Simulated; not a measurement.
# CO2: a point defect seen from the nuclei (Bi on a C site), part 2 of 4

Wanted: the field gradients around Bi on a C site in CO2, cell charge 0, before and after the neighbours move. The cell is a supercell built from an entry of the Crystallography Open Database (COD). Planned: a single point, then a relaxation, then r2SCAN, then a check of chi_scale with n_extra_bands.

DFT, PBE, plane-wave PAW, default files, scalar-relativistic, as far as a step names no other. Earlier steps stand in the parts before.

### 3 Ions relaxed

input.yaml reads:

```yaml
crystal:
  lattice:
    - [7.0322, 0.0, 0.0]
    - [0.0, 7.0322, 0.0]
    - [0.0, 0.0, 8.2086]
  atoms:
    - { symbol: Bi, position: [0.0, 0.0, 0.0], spin: 1.0 }
    - { symbol: C, position: [0.0, 0.0, 0.5] }
    - { symbol: C, position: [0.0, 0.5, 0.0] }
    - { symbol: C, position: [0.0, 0.5, 0.5] }
    - { symbol: C, position: [0.5, 0.0, 0.0] }
    - { symbol: C, position: [0.5, 0.0, 0.5] }
    - { symbol: C, position: [0.5, 0.5, 0.0] }
    - { symbol: C, position: [0.5, 0.5, 0.5] }
    - { symbol: C, position: [0.25, 0.25, 0.25] }
    - { symbol: C, position: [0.25, 0.25, 0.75] }
    - { symbol: C, position: [0.25, 0.75, 0.25] }
    - { symbol: C, position: [0.25, 0.75, 0.75] }
    - { symbol: C, position: [0.75, 0.25, 0.25] }
    - { symbol: C, position: [0.75, 0.25, 0.75] }
    - { symbol: C, position: [0.75, 0.75, 0.25] }
    - { symbol: C, position: [0.75, 0.75, 0.75] }
    - { symbol: O, position: [0.115, 0.115, 0.0] }
    - { symbol: O, position: [0.115, 0.115, 0.5] }
    - { symbol: O, position: [0.115, 0.615, 0.0] }
    - { symbol: O, position: [0.115, 0.615, 0.5] }
    - { symbol: O, position: [0.615, 0.115, 0.0] }
    - { symbol: O, position: [0.615, 0.115, 0.5] }
    - { symbol: O, position: [0.615, 0.615, 0.0] }
    - { symbol: O, position: [0.615, 0.615, 0.5] }
    - { symbol: O, position: [0.135, 0.365, 0.25] }
    - { symbol: O, position: [0.135, 0.365, 0.75] }
    - { symbol: O, position: [0.135, 0.865, 0.25] }
    - { symbol: O, position: [0.135, 0.865, 0.75] }
    - { symbol: O, position: [0.635, 0.365, 0.25] }
    - { symbol: O, position: [0.635, 0.365, 0.75] }
    - { symbol: O, position: [0.635, 0.865, 0.25] }
    - { symbol: O, position: [0.635, 0.865, 0.75] }
    - { symbol: O, position: [0.385, 0.385, 0.0] }
    - { symbol: O, position: [0.385, 0.385, 0.5] }
    - { symbol: O, position: [0.385, 0.885, 0.0] }
    - { symbol: O, position: [0.385, 0.885, 0.5] }
    - { symbol: O, position: [0.885, 0.385, 0.0] }
    - { symbol: O, position: [0.885, 0.385, 0.5] }
    - { symbol: O, position: [0.885, 0.885, 0.0] }
    - { symbol: O, position: [0.885, 0.885, 0.5] }
    - { symbol: O, position: [0.365, 0.135, 0.25] }
    - { symbol: O, position: [0.365, 0.135, 0.75] }
    - { symbol: O, position: [0.365, 0.635, 0.25] }
    - { symbol: O, position: [0.365, 0.635, 0.75] }
    - { symbol: O, position: [0.865, 0.135, 0.25] }
    - { symbol: O, position: [0.865, 0.135, 0.75] }
    - { symbol: O, position: [0.865, 0.635, 0.25] }
    - { symbol: O, position: [0.865, 0.635, 0.75] }
magnetization:
  spin_polarized: true
kpoints:
  mp_grid: { grid: [3, 3, 3] }
scf:
  occupations: { method: fermi_dirac, width: 0.01 }
hamiltonian:
  xc: pbe
  pseudopotentials: { kind: paw }
output:
  forces: true
  stress: true
  populations: true
  efg:
    quadrupole_moments_barn: { Bi: -0.516, O: -0.02558 }
    contact_densities: true
relax:
  f_tol: 0.03
  max_steps: 40
```

On the command line:

```sh
dft run input.yaml --threads 4 --pin off --max-ram 8192MiB --backend cpu --events-out ev --progress --plain --runs-dir out
```

Output:

```text
[... 1 line left out ...]
Warning: RAYON_NUM_THREADS=4 ignored (pool sized by the plan → 4); use --threads N
Bi: output.efg is read without spin–orbit coupling, which moves field gradients at and beside such atoms by some per cent and up to a factor of two; PAW files take it under magnetization.noncollinear and magnetization.spin_orbit
Engine: dft, x86_64-unknown-linux-gnu
Pseudopotentials: kind: paw
Pseudopotential: Bi, paw, valence charge 15, recommended cutoff 420 eV (normal), Bi.paw
Pseudopotential: C, paw, valence charge 4, recommended cutoff 420 eV (normal), C.paw
Pseudopotential: O, paw, valence charge 6, recommended cutoff 420 eV (normal), O.paw
Functional definition: PBE
  parameter kappa = 0.804
  parameter beta = 0.06672455060314922
  exchange = pbe_x(kappa = kappa, mu = beta*pi^2/3)
  correlation = pbe_c(beta = beta)
Crystal: 48 atoms, lattice volume = 405.930 Å³
Basis set: ecut = 420 eV, 7943 PW (Γ), exchange–correlation on 96×96×120 points (8 copies of the dense FFT grid, shifted against one another)
Bands: 182, of which v1, the nominal top of the filled ones, is band 134 counted from 1 (133 counted from 0)
Symmetry: 8 space group operations
Space group: Cmmm (ITA 65), of the structure as read, at distance tolerance 7.4e-5 Å
Magnetic group: BNS 65.481 (UNI 579), of the structure as read, at distance tolerance 7.4e-5 Å
k-points: 8 of 27
Non-local potential: Bi, projectors of the file, l = 0: 2, l = 1: 2, l = 2: 2, l = 3: 2
Non-local potential: C, projectors of the file, l = 0: 2, l = 1: 2, l = 2: 1
Non-local potential: O, projectors of the file, l = 0: 2, l = 1: 2, l = 2: 1
PAW form: soft (Blöchl's): semilocal exchange-correlation on the pseudo side does not see the compensation charge
PAW one-centre angular grid: Bi, 590 points (default); XC on 64 Gauss nodes
PAW one-centre angular grid: C, 110 points (default); XC on 64 Gauss nodes
PAW one-centre angular grid: O, 110 points (default); XC on 64 Gauss nodes
Starting moments: Σ|m| = 1 μB on 1 of 48 sites
Initial wavefunctions: pseudopotential atomic-orbital guess
Functional: x = pbe(κ = 0.804, μ = 0.2195149727645171), c = pbe(β = 0.06672455060314922)
SCF iter   1: F=—  HF=-34223.803600 eV  |F-HF|=—  |Δ(HF+E_count)|=         —  Δρ=9.04e-2 (↑8.89e-2 ↓9.04e-2)  dr2=9.16e1  dr2_m=3.79e-1  M=0.232 μB ∫|m|=0.242 μB  β_m=0.30  ethr=3.10e-3  ⟨swp⟩=5.8  Hψ=13315  notcnv=0  defer=77
preconditioner: auto → Kerker (q_TF=auto, 2.544 Å⁻¹)  [metal: Δε(μ)=0.014 eV  Ē_g=17.937 eV  σ=0.010 eV  W_gap=0.33  n_scr=118 (ndim 8)  ℏωp=29.4 eV  f_vac=0.000  D(μ)=12.90/eV (n_scr^D=90)]
spin=Collinear: Kerker preconditioning applied to the charge; magnetization (m = ρ↑ − ρ↓) channel mixes plain (no charge-response kernel on spin).
SCF iter   2: F=—  HF=-34204.844607 eV  |F-HF|=—  |Δ(HF+E_count)|=    1.90e1  Δρ=5.47e-2 (↑5.34e-2 ↓5.47e-2)  dr2=3.73e1  dr2_m=1.89e-1  M=0.214 μB ∫|m|=0.223 μB  β_m=0.30  ethr=3.10e-3  ⟨swp⟩=2.9  Hψ=5618  notcnv=0  defer=675
SCF iter   3: F=—  HF=-34194.449915 eV  |F-HF|=—  |Δ(HF+E_count)|=    1.04e1  Δρ=2.18e-2 (↑2.06e-2 ↓2.18e-2)  dr2=5.09e0  dr2_m=9.19e-2  M=0.351 μB ∫|m|=0.358 μB  β_m=0.30  ethr=3.10e-3  ⟨swp⟩=3.6  Hψ=6457  notcnv=0  defer=674
SCF iter   4: F=—  HF=-34193.506736 eV  |F-HF|=—  |Δ(HF+E_count)|=   9.43e-1  Δρ=8.02e-3 (↑7.13e-3 ↓8.02e-3)  dr2=1.60e0  dr2_m=4.63e-2  M=0.436 μB ∫|m|=0.442 μB  β_m=0.30  ethr=1.91e-3  ⟨swp⟩=2.9  Hψ=5325  notcnv=0  defer=664
SCF iter   5: F=—  HF=-34193.321183 eV  |F-HF|=—  |Δ(HF+E_count)|=   1.86e-1  Δρ=5.58e-3 (↑5.20e-3 ↓5.58e-3)  dr2=6.58e-1  dr2_m=2.46e-2  M=0.530 μB ∫|m|=0.534 μB  β_m=0.30  ethr=5.98e-4  ⟨swp⟩=3.0  Hψ=3997  notcnv=0  defer=664
SCF iter   6: F=—  HF=-34193.308869 eV  |F-HF|=—  |Δ(HF+E_count)|=   1.23e-2  Δρ=3.53e-3 (↑3.32e-3 ↓3.53e-3)  dr2=2.58e-1  dr2_m=1.25e-2  M=0.420 μB ∫|m|=0.430 μB  β_m=0.30  ethr=2.47e-4  ⟨swp⟩=2.1  Hψ=5604  notcnv=0  defer=670
Mixer restart at iter 6: flushing history
[... 109 lines left out ...]
  atom  31  O  V_zz =    +8.293824   η = 0.4700   by run symmetry: allowed   C_q = -5.1299 MHz
            electrostatic potential = -621.165187 V   contact ρ = 2158.781572 e/Å³   contact ρ_s (e/Å³): all electrons -0.003511, valence -0.002705
  atom  32  O  V_zz =    +8.293824   η = 0.4700   by run symmetry: allowed   C_q = -5.1299 MHz
            electrostatic potential = -621.165187 V   contact ρ = 2158.781572 e/Å³   contact ρ_s (e/Å³): all electrons -0.003511, valence -0.002705
  atom  33  O  V_zz =    +5.501493   η = 0.2772   by run symmetry: allowed   C_q = -3.4028 MHz
            electrostatic potential = -621.083416 V   contact ρ = 2160.474800 e/Å³   contact ρ_s (e/Å³): all electrons +1.246801, valence +1.247332
  atom  34  O  V_zz =    +7.143786   η = 0.0567   by run symmetry: allowed   C_q = -4.4186 MHz
            electrostatic potential = -620.928096 V   contact ρ = 2159.422119 e/Å³   contact ρ_s (e/Å³): all electrons +0.001183, valence +0.001373
  atom  35  O  V_zz =    +7.912862   η = 0.1415   by run symmetry: allowed   C_q = -4.8943 MHz
            electrostatic potential = -620.138783 V   contact ρ = 2158.732600 e/Å³   contact ρ_s (e/Å³): all electrons +0.004026, valence +0.002960
  atom  36  O  V_zz =    +7.644774   η = 0.1848   by run symmetry: allowed   C_q = -4.7285 MHz
            electrostatic potential = -620.617218 V   contact ρ = 2158.896771 e/Å³   contact ρ_s (e/Å³): all electrons +0.012430, valence +0.012323
  atom  37  O  V_zz =    +7.912862   η = 0.1415   by run symmetry: allowed   C_q = -4.8943 MHz
            electrostatic potential = -620.138783 V   contact ρ = 2158.732600 e/Å³   contact ρ_s (e/Å³): all electrons +0.004026, valence +0.002960
  atom  38  O  V_zz =    +7.644774   η = 0.1848   by run symmetry: allowed   C_q = -4.7285 MHz
            electrostatic potential = -620.617218 V   contact ρ = 2158.896771 e/Å³   contact ρ_s (e/Å³): all electrons +0.012430, valence +0.012323
  atom  39  O  V_zz =    -9.793962   η = 0.7256   by run symmetry: allowed   C_q = +6.0578 MHz
            electrostatic potential = -623.297152 V   contact ρ = 2162.836880 e/Å³   contact ρ_s (e/Å³): all electrons +0.335423, valence +0.945952
  atom  40  O  V_zz =    +7.084682   η = 0.1306   by run symmetry: allowed   C_q = -4.3820 MHz
            electrostatic potential = -620.724620 V   contact ρ = 2159.502779 e/Å³   contact ρ_s (e/Å³): all electrons +0.001033, valence +0.000934
  atom  41  O  V_zz =    +8.293824   η = 0.4700   by run symmetry: allowed   C_q = -5.1299 MHz
            electrostatic potential = -621.165187 V   contact ρ = 2158.781572 e/Å³   contact ρ_s (e/Å³): all electrons -0.003511, valence -0.002705
  atom  42  O  V_zz =    +8.293824   η = 0.4700   by run symmetry: allowed   C_q = -5.1299 MHz
            electrostatic potential = -621.165187 V   contact ρ = 2158.781572 e/Å³   contact ρ_s (e/Å³): all electrons -0.003511, valence -0.002705
  atom  43  O  V_zz =    +6.102085   η = 0.2312   by run symmetry: allowed   C_q = -3.7743 MHz
            electrostatic potential = -619.987987 V   contact ρ = 2159.783381 e/Å³   contact ρ_s (e/Å³): all electrons +0.004119, valence +0.006609
  atom  44  O  V_zz =    +6.102085   η = 0.2312   by run symmetry: allowed   C_q = -3.7743 MHz
            electrostatic potential = -619.987987 V   contact ρ = 2159.783381 e/Å³   contact ρ_s (e/Å³): all electrons +0.004119, valence +0.006609
  atom  45  O  V_zz =    +9.096507   η = 0.3236   by run symmetry: allowed   C_q = -5.6264 MHz
            electrostatic potential = -619.627958 V   contact ρ = 2158.405465 e/Å³   contact ρ_s (e/Å³): all electrons +0.136791, valence +0.134523
  atom  46  O  V_zz =    +9.096507   η = 0.3236   by run symmetry: allowed   C_q = -5.6264 MHz
            electrostatic potential = -619.627958 V   contact ρ = 2158.405465 e/Å³   contact ρ_s (e/Å³): all electrons +0.136791, valence +0.134523
  atom  47  O  V_zz =    +8.293824   η = 0.4700   by run symmetry: allowed   C_q = -5.1299 MHz
            electrostatic potential = -621.165187 V   contact ρ = 2158.781572 e/Å³   contact ρ_s (e/Å³): all electrons -0.003511, valence -0.002705
  atom  48  O  V_zz =    +8.293824   η = 0.4700   by run symmetry: allowed   C_q = -5.1299 MHz
            electrostatic potential = -621.165187 V   contact ρ = 2158.781572 e/Å³   contact ρ_s (e/Å³): all electrons -0.003511, valence -0.002705
--- Band table (eV; the first three rows and the last of 16) ---
[... 4 lines left out ...]
--- Relaxed structure (11 steps of the walk, 11 accepted, 0 SCFs on fresh bases) ---
  F+E_penalty+E_count = -34277.84986309 eV   max|allowed force component| = 1.825e-2 eV/Å
  atoms:
[... 48 lines left out ...]
--- Löwdin populations: 48 sites ---
  site symbol       q [e]    m [muB]
[... 48 lines left out ...]
  spilling = 0.011235 (of n_electrons = 267.000000)
```

Wall time 4.8 min (4 threads of AMD EPYC 7R43 (Zen 3), shared host); peak memory 2.4 GiB.

The steps of the relaxation:

```csv
step,energy change (eV),largest force component (eV/Å)
1,0.0000,158.034
2,-55.8255,58.869
3,-73.5944,25.751
4,-80.9604,8.973
5,-84.1220,1.841
6,-84.2301,1.691
7,-84.4856,0.581
8,-84.5234,0.498
9,-84.5872,0.139
10,-84.5938,0.033
11,-84.5945,0.018
```

Largest displacement: 0.772 Å (atom 17 and its like, O); mean 0.067 Å.

At the end: gap on the mesh 0.77 eV, largest force 0.026 eV/Å, pressure 35.0 GPa, net moment 1.00 μB.

Beside the values of step 2 (V_zz in 10²¹ V/m²; 9 of 17 rows, with the four largest changes of size):

```csv
site,atoms,"V_zz, PBE","V_zz, PBE relaxed","η, PBE","η, PBE relaxed","m, PBE (μB)","m, PBE relaxed (μB)"
Bi,1,-601.1,-156.0,0.03,0.05,0.00,0.07
O17,"17, 39",-2.44,-9.79,0.06,0.73,0.00,0.36
O27,"27, 28, 45, …",7.80,9.10,0.20,0.32,0.00,0.00
O19,"19, 21, 35, …",7.29,7.91,0.11,0.14,0.00,0.00
C9,"9, 10, 15, …",-2.95,-3.09,0.05,0.26,0.00,0.00
C11,"11, 12, 13, …",-2.61,-2.87,0.24,0.22,0.00,0.00
O25,"25, 26, 31, …",6.82,8.29,0.02,0.47,0.00,0.00
C3,"3, 5",-2.69,-3.12,0.19,0.10,0.01,0.00
O23,"23, 33",6.58,5.50,0.08,0.28,0.00,0.02
```

Site by site (atoms counted from 1): 11 of 17, those nearest the defect, the farthest of each element and the two largest gradients.

```csv
site,atoms,distance from the defect (Å),V_zz (10²¹ V/m²),η,C_Q (MHz),m (μB),A_iso (MHz)
Bi,1,0.00,-156.0,0.05,1947 (²⁰⁹Bi),0.07,10338.2 (²⁰⁹Bi)
O17,"17, 39",1.92,-9.79,0.73,6.06 (¹⁷O),0.36,-30.1 (¹⁷O)
O27,"27, 28, 45, 46",2.45,9.10,0.32,-5.63 (¹⁷O),0.00,-12.3 (¹⁷O)
O19,"19, 21, 35, 37",2.86,7.91,0.14,-4.89 (¹⁷O),0.00,-0.4 (¹⁷O)
C9,"9, 10, 15, 16",3.14,-3.09,0.26,–,0.00,0.4 (¹³C)
C11,"11, 12, 13, 14",3.26,-2.87,0.22,–,0.00,2.1 (¹³C)
O25,"25, 26, 31, 32, …",3.48,8.29,0.47,-5.13 (¹⁷O),0.00,0.3 (¹⁷O)
C3,"3, 5",3.52,-3.12,0.10,–,0.00,0.9 (¹³C)
O23,"23, 33",3.84,5.50,0.28,-3.40 (¹⁷O),0.02,-112.0 (¹⁷O)
O24,"24, 34",5.60,7.14,0.06,-4.42 (¹⁷O),0.00,-0.1 (¹⁷O)
C8,8,6.45,-2.89,0.14,–,0.00,0.0 (¹³C)
```

A_iso = (2μ₀/3) g_e μB g_N μN ρ_s(0)/(2S h), from the all-electron spin density at the nucleus.

Direction of the V_zz axis (Cartesian unit vector):

```csv
site,atom,x,y,z
Bi,1,0.71,0.71,0.00
C2,2,0.71,0.71,0.00
C3,3,0.71,0.70,0.00
C4,4,0.70,0.71,0.00
C7,7,0.71,0.71,0.00
C8,8,0.71,0.71,0.00
C9,9,-0.71,0.71,0.00
C11,11,-0.71,0.71,-0.02
O17,17,0.71,-0.71,0.00
O18,18,0.71,0.71,0.00
```

The sizes of the gradients above 0.15 moved by 9 % in the median, over a factor of two at the site that moves most (small gradients counted from 0.15; O17, -2.44 to -9.79).

(Part 2 of 4 ends here.)
